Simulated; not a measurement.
**RbCaH3: a line through an energy map**

How does the energy of RbCaH3 (Pm-3m, No. 221; 5 atoms in the cell) vary with normal strain along z, at engineering shear strain xz = 0.0 %?

Program: an electronic-structure code. Level of theory: DFT PBE, scalar-relativistic, plane waves, PAW. These are calculated values, not measurements.

8 further runs of the same task are left out: 8 set aside as unsound or not needed.

**1. Starting point**

Symmetry: Pm-3m, No. 221, cubic system. The conventional cell has a = 4.540 Å, b = 4.540 Å, c = 4.540 Å, α = 90.00°, β = 90.00°, γ = 90.00°. Rb (site symmetry m-3m) has 12 H at 3.21 Å as nearest neighbours. Ca (site symmetry m-3m) is surrounded by 6 H at 2.27 Å. H (site symmetry 4/mmm) has 2 Ca at 2.27 Å and 4 Rb at 3.21 Å as nearest neighbours.

Structure file:

```xyz
5
Lattice="4.5403 0.0000 0.0000 0.0000 4.5403 0.0000 0.0000 0.0000 4.5403" Properties=species:S:1:pos:R:3 pbc="T T T"
Rb    0.0000    0.0000    0.0000
Ca    2.2701    2.2701    2.2701
H     0.0000    2.2701    2.2701
H     2.2701    0.0000    2.2701
H     2.2701    2.2701    0.0000
```

This cell was relaxed beforehand with the same method: volume 18.72 Å³/atom, gap on the mesh 3.28 eV.

**2. Plan of the line**

The energy is mapped over two homogeneous strains (x along [1 0 0], y along [0 1 0], z along [0 0 1] of the conventional cell).

First coordinate, engineering shear strain xz: 9 values from −22.0 %. Second coordinate, normal strain along z: 9 values from −7.00 %.

Nothing else is relaxed (symmetry fixes all fractional coordinates). Energies count from the relaxed crystal. Points are written as (first, second).

**3. The run at (0.0 %, −7.00 %)**

File input.yaml:

```yaml
crystal:
  lattice:
    - [4.5402975547, 0.0, 0.0]
    - [0.0, 4.5402975547, 0.0]
    - [0.0, 0.0, 4.2224767259]
  atoms:
    - { symbol: Rb, position: [0.0, 0.0, 0.0] }
    - { symbol: Ca, position: [0.5, 0.5, 0.5] }
    - { symbol: H, position: [0.0, 0.5, 0.5] }
    - { symbol: H, position: [0.5, 0.0, 0.5] }
    - { symbol: H, position: [0.5, 0.5, 0.0] }
basis:
  ecutwfc: 520.0
kpoints:
  mp_grid: { grid: [6, 6, 6] }
hamiltonian:
  xc: pbe
scf:
  occupations: { method: gaussian, width: 0.05 }
output:
  forces: true
  stress: true
  eigenvalues: true
```

Launch:

```
$ dft run input.yaml --threads 1 --pin off --max-ram 2048MiB --backend cpu --events-out ev --progress --plain --runs-dir out
```

Log (excerpt; [...] marks lines left out):

```text
Warning: RAYON_NUM_THREADS=1 ignored (pool sized by the plan → 1); use --threads N
[...]
Pseudopotentials: kind: paw
Pseudopotential: Rb, paw, valence charge 9, recommended cutoff 420 eV (normal), Rb.paw
Pseudopotential: Ca, paw, valence charge 10, recommended cutoff 420 eV (normal), Ca.paw
Pseudopotential: H, paw, valence charge 1, recommended cutoff 420 eV (normal), H.paw
Functional definition: PBE
[...]
Crystal: 5 atoms, lattice volume = 87.043 Å³
Basis set: ecut = 520 eV, 2355 PW (Γ), exchange–correlation on 72×72×64 points (8 copies of the dense FFT grid, shifted against one another)
Bands: 16, of which v1, the nominal top of the filled ones, is band 11 counted from 1 (10 counted from 0)
Symmetry: 16 space group operations
Space group: P4/mmm (ITA 123), of the structure as read, at distance tolerance 4.4e-5 Å
k-points: 40 of 216
[...]
SCF iter   1: F=—  HF=-5133.664780 eV  |F-HF|=—  |Δ(HF+E_count)|=         —  Δρ=8.81e-4  dr2=7.16e-4  ethr=1.77e-3  ⟨swp⟩=7.5  Hψ=4247  notcnv=0
[...]
SCF iter   6: F=-5133.665705 eV  HF=-5133.665705 eV  |F-HF|=1.13e-9  |Δ(HF+E_count)|=   3.18e-8  Δρ=1.10e-6  dr2=1.44e-9  ethr=1.10e-10  ⟨swp⟩=2.9  Hψ=2449  notcnv=0
[...]
SCF converged after 6 iterations
Free energy (F): -5133.665705 eV
[...]
E sigma→0 (E₀):  -5133.665705 eV
Fermi energy:    4.199681 eV
[...]
--- Forces (eV/Å), atoms counted from 1 ---
  atom   1  Rb     0.00000000     0.00000000     0.00000000
  atom   2  Ca     0.00000000    -0.00000000    -0.00000000
  atom   3  H      0.00000000     0.00000000     0.00000000
  atom   4  H      0.00000000    -0.00000000    -0.00000000
  atom   5  H     -0.00000000    -0.00000000    -0.00000000
[...]
--- Stress (GPa, compression-positive) ---
        0.870958      -0.000000      -0.000000
       -0.000000       0.870958      -0.000000
       -0.000000      -0.000000       4.799511
  P = ⅓ Tr σ = 2.1805 GPa (21.805 kbar)
--- Band table (eV; the first three rows and the last of 40) ---
  k-point 0: bands = ["-35.7338", "-22.6716", "-16.7779", "-16.7779", "-16.7341", "-6.7404", "-6.7404", "-6.6793", "-0.3065", "2.0418", "2.0504", "8.6818", "9.0164", "9.0164", "9.8711"]
[...]
```

Run time: 5.2 s. Hardware: 1 thread of Arm Neoverse V1, shared host; peak memory 0.36 GiB.

On the map this point reads 17.7 meV/atom.

**4. Point (0.0 %, −5.25 %)**

Changes to input.yaml since step 3:

```diff
@@ -4,3 +4,3 @@
     - [0.0, 4.5402975547, 0.0]
-    - [0.0, 0.0, 4.2224767259]
+    - [0.0, 0.0, 4.3019319331]
   atoms:
```

Launch:

```
$ dft run input.yaml --threads 1 --pin off --max-ram 2048MiB --backend cpu --events-out ev --progress --plain --runs-dir out
```

Log (excerpt; [...] marks lines left out):

```text
[...]
SCF converged after 6 iterations
Free energy (F): -5133.707084 eV
[...]
E sigma→0 (E₀):  -5133.707084 eV
Fermi energy:    4.056881 eV
[...]
--- Forces (eV/Å), atoms counted from 1 ---
  atom   1  Rb     0.00000000     0.00000000     0.00000000
  atom   2  Ca     0.00000000    -0.00000000    -0.00000000
  atom   3  H     -0.00000000     0.00000000     0.00000000
  atom   4  H     -0.00000000    -0.00000000    -0.00000000
  atom   5  H      0.00000000    -0.00000000     0.00000000
[...]
--- Stress (GPa, compression-positive) ---
        0.624069      -0.000000      -0.000000
       -0.000000       0.624069      -0.000000
       -0.000000      -0.000000       3.329702
  P = ⅓ Tr σ = 1.5259 GPa (15.259 kbar)
--- Band table (eV; the first three rows and the last of 40) ---
  k-point 0: bands = ["-35.9323", "-22.8210", "-16.9683", "-16.9683", "-16.9353", "-6.8863", "-6.8863", "-6.8439", "-0.3990", "1.9457", "1.9513", "8.5645", "8.8033", "8.8033", "9.7951"]
[...]
```

It took 4.7 s on 1 thread of Arm Neoverse V1, shared host; peak memory 0.36 GiB.

On the map this point reads 9.4 meV/atom.

**5. Point (0.0 %, −1.75 %)**

Changes to input.yaml since step 4:

```diff
@@ -4,3 +4,3 @@
     - [0.0, 4.5402975547, 0.0]
-    - [0.0, 0.0, 4.3019319331]
+    - [0.0, 0.0, 4.4608423475]
   atoms:
```

Launch:

```
$ dft run input.yaml --threads 1 --pin off --max-ram 2048MiB --backend cpu --events-out ev --progress --plain --runs-dir out
```

Log (excerpt; [...] marks lines left out):

```text
[...]
SCF converged after 6 iterations
Free energy (F): -5133.749634 eV
[...]
E sigma→0 (E₀):  -5133.749634 eV
Fermi energy:    3.787309 eV
[...]
--- Forces (eV/Å), atoms counted from 1 ---
  atom   1  Rb     0.00000000     0.00000000     0.00000000
  atom   2  Ca     0.00000000    -0.00000000    -0.00000000
  atom   3  H      0.00000000     0.00000000     0.00000000
  atom   4  H      0.00000000    -0.00000000    -0.00000000
  atom   5  H     -0.00000000    -0.00000000    -0.00000000
[...]
--- Stress (GPa, compression-positive) ---
        0.184399      -0.000000      -0.000000
       -0.000000       0.184399      -0.000000
       -0.000000      -0.000000       0.945825
  P = ⅓ Tr σ = 0.4382 GPa (4.382 kbar)
--- Band table (eV; the first three rows and the last of 40) ---
  k-point 0: bands = ["-36.3076", "-23.1096", "-17.3281", "-17.3281", "-17.3169", "-7.1678", "-7.1678", "-7.1555", "-0.5722", "1.7590", "1.7604", "8.3365", "8.4087", "8.4087", "9.6460"]
[...]
```

Run time: 5.2 s. Hardware: 1 thread of Arm Neoverse V1, shared host; peak memory 0.37 GiB.

Energy on the map's scale: 0.9 meV/atom.

**6. Point (0.0 %, 1.75 %)**

Changes to input.yaml since step 5:

```diff
@@ -4,3 +4,3 @@
     - [0.0, 4.5402975547, 0.0]
-    - [0.0, 0.0, 4.4608423475]
+    - [0.0, 0.0, 4.6197527619]
   atoms:
@@ -23 +23,5 @@
   eigenvalues: true
+  write_density: true
+  write_potential: true
+  elf: true
+  volumetric_format: npy
```

Launch:

```
$ dft run input.yaml --threads 1 --pin off --max-ram 2048MiB --backend cpu --events-out ev --progress --plain --runs-dir out
```

Log (excerpt; [...] marks lines left out):

```text
[...]
SCF converged after 6 iterations
Free energy (F): -5133.749858 eV
[...]
E sigma→0 (E₀):  -5133.749858 eV
Fermi energy:    3.548100 eV
[...]
--- Forces (eV/Å), atoms counted from 1 ---
  atom   1  Rb    -0.00000000     0.00000000     0.00000000
  atom   2  Ca     0.00000000    -0.00000000    -0.00000000
  atom   3  H      0.00000000     0.00000000     0.00000000
  atom   4  H      0.00000000    -0.00000000    -0.00000000
  atom   5  H      0.00000000    -0.00000000    -0.00000000
[...]
--- Stress (GPa, compression-positive) ---
       -0.192286      -0.000000      -0.000000
       -0.000000      -0.192286       0.000000
       -0.000000       0.000000      -0.835750
  P = ⅓ Tr σ = -0.4068 GPa (-4.068 kbar)
--- Band table (eV; the first three rows and the last of 40) ---
  k-point 0: bands = ["-36.6561", "-23.3844", "-17.6730", "-17.6618", "-17.6618", "-7.4467", "-7.4359", "-7.4359", "-0.7313", "1.5787", "1.5795", "8.0516", "8.0516", "8.1170", "9.2410", "9.3578"]
[...]
```

Wall time 7.3 s (1 thread of Arm Neoverse V1, shared host); peak memory 0.38 GiB.

Density in a lattice plane of the grid's cell (edges 4.54 and 4.62 Å, at 0.500 of the third edge), which holds Ca and H.

Values in e/Å³, 12 rows by 12 columns:
```
0.01 0.02 0.03 0.06 0.16 0.41 0.64 0.41 0.16 0.06 0.03 0.02
0.02 0.03 0.03 0.04 0.09 0.18 0.23 0.18 0.09 0.04 0.03 0.03
0.06 0.06 0.04 0.04 0.07 0.15 0.20 0.15 0.07 0.04 0.04 0.06
0.19 0.15 0.09 0.08 0.22 0.77 1.22 0.77 0.22 0.08 0.09 0.15
0.65 0.41 0.19 0.17 0.87 3.26 4.85 3.26 0.87 0.17 0.19 0.41
1.69 0.70 0.25 0.24 1.45 4.96 6.71 4.96 1.45 0.24 0.25 0.70
0.65 0.41 0.19 0.17 0.87 3.26 4.85 3.26 0.87 0.17 0.19 0.41
0.19 0.15 0.09 0.08 0.22 0.77 1.22 0.77 0.22 0.08 0.09 0.15
0.06 0.06 0.04 0.04 0.07 0.15 0.20 0.15 0.07 0.04 0.04 0.06
0.02 0.03 0.03 0.04 0.09 0.18 0.23 0.18 0.09 0.04 0.03 0.03
0.01 0.02 0.03 0.06 0.16 0.41 0.64 0.41 0.16 0.06 0.03 0.02
0.01 0.01 0.03 0.07 0.20 0.69 1.53 0.69 0.20 0.07 0.03 0.01
```
Columns run along the first of these edges and rows up along the second, over one cell in 12 and 12 even steps from the bottom left corner. Atoms in the plane (fractional): Ca at (0.50, 0.50), H at (0.00, 0.50), H at (0.50, 0.00).

ELF in the same plane.

Values, 12 rows by 12 columns:
```
0.01 0.02 0.09 0.66 0.98 0.99 0.99 0.99 0.98 0.66 0.09 0.02
0.10 0.07 0.05 0.18 0.59 0.77 0.80 0.77 0.59 0.18 0.05 0.07
0.82 0.62 0.16 0.04 0.04 0.07 0.10 0.07 0.04 0.04 0.16 0.62
0.99 0.98 0.55 0.05 0.22 0.67 0.80 0.67 0.22 0.05 0.55 0.98
0.98 0.98 0.71 0.11 0.66 0.86 0.85 0.86 0.66 0.11 0.71 0.98
0.99 0.98 0.74 0.17 0.77 0.84 0.76 0.84 0.77 0.17 0.74 0.98
0.98 0.98 0.71 0.11 0.66 0.86 0.85 0.86 0.66 0.11 0.71 0.98
0.99 0.98 0.55 0.05 0.22 0.67 0.80 0.67 0.22 0.05 0.55 0.98
0.82 0.62 0.16 0.04 0.04 0.07 0.10 0.07 0.04 0.04 0.16 0.62
0.10 0.07 0.05 0.18 0.59 0.77 0.80 0.77 0.59 0.18 0.05 0.07
0.01 0.02 0.09 0.66 0.98 0.99 0.99 0.99 0.98 0.66 0.09 0.02
0.00 0.01 0.14 0.82 0.99 0.99 0.99 0.99 0.99 0.82 0.14 0.01
```
Columns run along the first of these edges and rows up along the second, over one cell in 12 and 12 even steps from the bottom left corner. Atoms in the plane (fractional): Ca at (0.50, 0.50), H at (0.00, 0.50), H at (0.50, 0.00).

Both are smooth fields of the valence electrons: close to the nuclei they are not physical.

Outside the cores ELF peaks at 1.00 at H.

That is 0.9 meV/atom from the zero.

**7. Point (0.0 %, 3.50 %)**

Changes to input.yaml since step 6:

```diff
@@ -4,3 +4,3 @@
     - [0.0, 4.5402975547, 0.0]
-    - [0.0, 0.0, 4.6197527619]
+    - [0.0, 0.0, 4.6992079691]
   atoms:
@@ -23,5 +23 @@
   eigenvalues: true
-  write_density: true
-  write_potential: true
-  elf: true
-  volumetric_format: npy
```

Launch:

```
$ dft run input.yaml --threads 1 --pin off --max-ram 2048MiB --backend cpu --events-out ev --progress --plain --runs-dir out
```

Log (excerpt; [...] marks lines left out):

```text
[...]
SCF converged after 6 iterations
Free energy (F): -5133.737602 eV
[...]
E sigma→0 (E₀):  -5133.737602 eV
Fermi energy:    3.439794 eV
[...]
--- Forces (eV/Å), atoms counted from 1 ---
  atom   1  Rb    -0.00000000     0.00000000     0.00000000
  atom   2  Ca     0.00000000     0.00000000     0.00000000
  atom   3  H      0.00000000     0.00000000     0.00000000
  atom   4  H      0.00000000     0.00000000     0.00000000
  atom   5  H      0.00000000    -0.00000000     0.00000000
[...]
--- Stress (GPa, compression-positive) ---
       -0.360111       0.000000       0.000000
        0.000000      -0.360111       0.000000
        0.000000       0.000000      -1.543387
  P = ⅓ Tr σ = -0.7545 GPa (-7.545 kbar)
--- Band table (eV; the first three rows and the last of 40) ---
  k-point 0: bands = ["-36.8210", "-23.5167", "-17.8422", "-17.8196", "-17.8196", "-7.5854", "-7.5649", "-7.5649", "-0.8062", "1.4911", "1.4922", "7.8856", "7.8856", "8.0104", "8.9114"]
[...]
```

It took 5.5 s on 1 thread of Arm Neoverse V1, shared host; peak memory 0.37 GiB.

Energy on the map's scale: 3.3 meV/atom.

**8. Grid point (0.0 %, 5.25 %)**

Changes to input.yaml since step 7:

```diff
@@ -4,3 +4,3 @@
     - [0.0, 4.5402975547, 0.0]
-    - [0.0, 0.0, 4.6992079691]
+    - [0.0, 0.0, 4.7786631763]
   atoms:
```

Launch:

```
$ dft run input.yaml --threads 1 --pin off --max-ram 2048MiB --backend cpu --events-out ev --progress --plain --runs-dir out
```

Log (excerpt; [...] marks lines left out):

```text
Warning: RAYON_NUM_THREADS=1 ignored (pool sized by the plan → 1); use --threads N
[...]
[... 5 set-up lines as earlier in the session ...]
[...]
Crystal: 5 atoms, lattice volume = 98.509 Å³
Basis set: ecut = 520 eV, 2629 PW (Γ), exchange–correlation on 72×72×72 points (8 copies of the dense FFT grid, shifted against one another)
Bands: 16, of which v1, the nominal top of the filled ones, is band 11 counted from 1 (10 counted from 0)
[... 1 set-up line as earlier in the session ...]
Space group: P4/mmm (ITA 123), of the structure as read, at distance tolerance 4.6e-5 Å
k-points: 40 of 216
[...]
SCF iter   6: F=-5133.718653 eV  HF=-5133.718653 eV  |F-HF|=1.33e-9  |Δ(HF+E_count)|=   2.80e-8  Δρ=1.22e-6  dr2=1.28e-9  ethr=9.71e-11  ⟨swp⟩=2.3  Hψ=2343  notcnv=0
[...]
SCF converged after 6 iterations
Free energy (F): -5133.718653 eV
[...]
E sigma→0 (E₀):  -5133.718653 eV
Fermi energy:    3.335190 eV
[...]
--- Forces (eV/Å), atoms counted from 1 ---
  atom   1  Rb    -0.00000000     0.00000000     0.00000000
  atom   2  Ca     0.00000000    -0.00000000    -0.00000000
  atom   3  H      0.00000000     0.00000000     0.00000000
  atom   4  H      0.00000000    -0.00000000    -0.00000000
  atom   5  H      0.00000000    -0.00000000    -0.00000000
[...]
--- Stress (GPa, compression-positive) ---
       -0.515740      -0.000000      -0.000000
       -0.000000      -0.515740       0.000000
       -0.000000       0.000000      -2.147704
  P = ⅓ Tr σ = -1.0597 GPa (-10.597 kbar)
--- Band table (eV; the first three rows and the last of 40) ---
  k-point 0: bands = ["-36.9801", "-23.6458", "-18.0058", "-17.9718", "-17.9718", "-7.7199", "-7.6907", "-7.6907", "-0.8781", "1.4056", "1.4065", "7.7274", "7.7274", "7.9058", "8.5966"]
[...]
```

Wall time 5.4 s (1 thread of Arm Neoverse V1, shared host); peak memory 0.37 GiB.

Energy on the map's scale: 7.1 meV/atom.

**9. Grid point (0.0 %, 7.00 %)**

Changes to input.yaml since step 8:

```diff
@@ -4,3 +4,3 @@
     - [0.0, 4.5402975547, 0.0]
-    - [0.0, 0.0, 4.7786631763]
+    - [0.0, 0.0, 4.8581183835]
   atoms:
```

Launch:

```
$ dft run input.yaml --threads 1 --pin off --max-ram 2048MiB --backend cpu --events-out ev --progress --plain --runs-dir out
```

Log (excerpt; [...] marks lines left out):

```text
Warning: RAYON_NUM_THREADS=1 ignored (pool sized by the plan → 1); use --threads N
[...]
[... 5 set-up lines as earlier in the session ...]
[...]
Crystal: 5 atoms, lattice volume = 100.147 Å³
Basis set: ecut = 520 eV, 2639 PW (Γ), exchange–correlation on 72×72×80 points (8 copies of the dense FFT grid, shifted against one another)
Bands: 16, of which v1, the nominal top of the filled ones, is band 11 counted from 1 (10 counted from 0)
[... 2 set-up lines as earlier in the session ...]
k-points: 40 of 216
[...]
SCF iter   6: F=-5133.694001 eV  HF=-5133.694001 eV  |F-HF|=1.76e-9  |Δ(HF+E_count)|=   2.55e-8  Δρ=1.19e-6  dr2=1.36e-9  ethr=9.88e-11  ⟨swp⟩=2.2  Hψ=2321  notcnv=0
[...]
SCF converged after 6 iterations
Free energy (F): -5133.694001 eV
[...]
E sigma→0 (E₀):  -5133.694001 eV
Fermi energy:    3.234136 eV
[...]
--- Forces (eV/Å), atoms counted from 1 ---
  atom   1  Rb    -0.00000000     0.00000000     0.00000000
  atom   2  Ca     0.00000000     0.00000000     0.00000000
  atom   3  H      0.00000000     0.00000000     0.00000000
  atom   4  H      0.00000000     0.00000000     0.00000000
  atom   5  H      0.00000000     0.00000000     0.00000000
[...]
--- Stress (GPa, compression-positive) ---
       -0.660144       0.000000       0.000000
        0.000000      -0.660144       0.000000
        0.000000       0.000000      -2.660684
  P = ⅓ Tr σ = -1.3270 GPa (-13.270 kbar)
--- Band table (eV; the first three rows and the last of 40) ---
  k-point 0: bands = ["-37.1336", "-23.7716", "-18.1639", "-18.1186", "-18.1186", "-7.8503", "-7.8134", "-7.8134", "-0.9474", "1.3221", "1.3224", "7.5764", "7.5764", "7.8032", "8.2960"]
[...]
```

It took 5.6 s on 1 thread of Arm Neoverse V1, shared host; peak memory 0.37 GiB.

Energy on the map's scale: 12.1 meV/atom.

**10. The line in numbers**

| normal strain along z (%) | step | energy (meV/atom) | slope (meV/atom per %) | pressure (GPa) | band gap on the k-mesh (eV) |
| --- | --- | --- | --- | --- | --- |
| −7.00 | 3 | 17.7 | −5.6 | 2.18 | 3.165 |
| −5.25 | 4 | 9.4 | −3.9 | 1.53 | 3.198 |
| −3.50 | – | 4.0 | −2.4 | 0.95 | 3.228 |
| −1.75 | 5 | 0.9 | −1.1 | 0.44 | 3.254 |
| 0.00 | – | 0.0 | 0.0 | −0.01 | 3.278 |
| 1.75 | 6 | 0.9 | 1.0 | −0.41 | 3.279 |
| 3.50 | 7 | 3.3 | 1.8 | −0.76 | 3.278 |
| 5.25 | 8 | 7.1 | 2.5 | −1.06 | 3.276 |
| 7.00 | 9 | 12.1 | 3.1 | −1.33 | 3.273 |

Energies count from the relaxed crystal. Rows without a step come from runs not printed here or follow by symmetry. Slopes come from the forces (and the stress, where the cell changes), not from differences of energies.

What this shows: Along the line the energy is lowest at 0.00 %, 0.0 meV/atom from the zero. A fit to energies and slopes at the lowest point and its two neighbours puts the minimum at −0.026 %, with a curvature of about 0.59 meV/atom per %². Divided by the reference volume, that is a stiffness of about 51 GPa for this pattern of strain. The highest point computed, at −7.00 %, lies 17.7 meV/atom above the lowest. This is one cut through a surface in two coordinates; it holds the lowest point sampled, which need not be a minimum.

The gaps are Kohn-Sham values of a semilocal functional, not quasiparticle or optical gaps. Such gaps usually fall short of the measured ones.
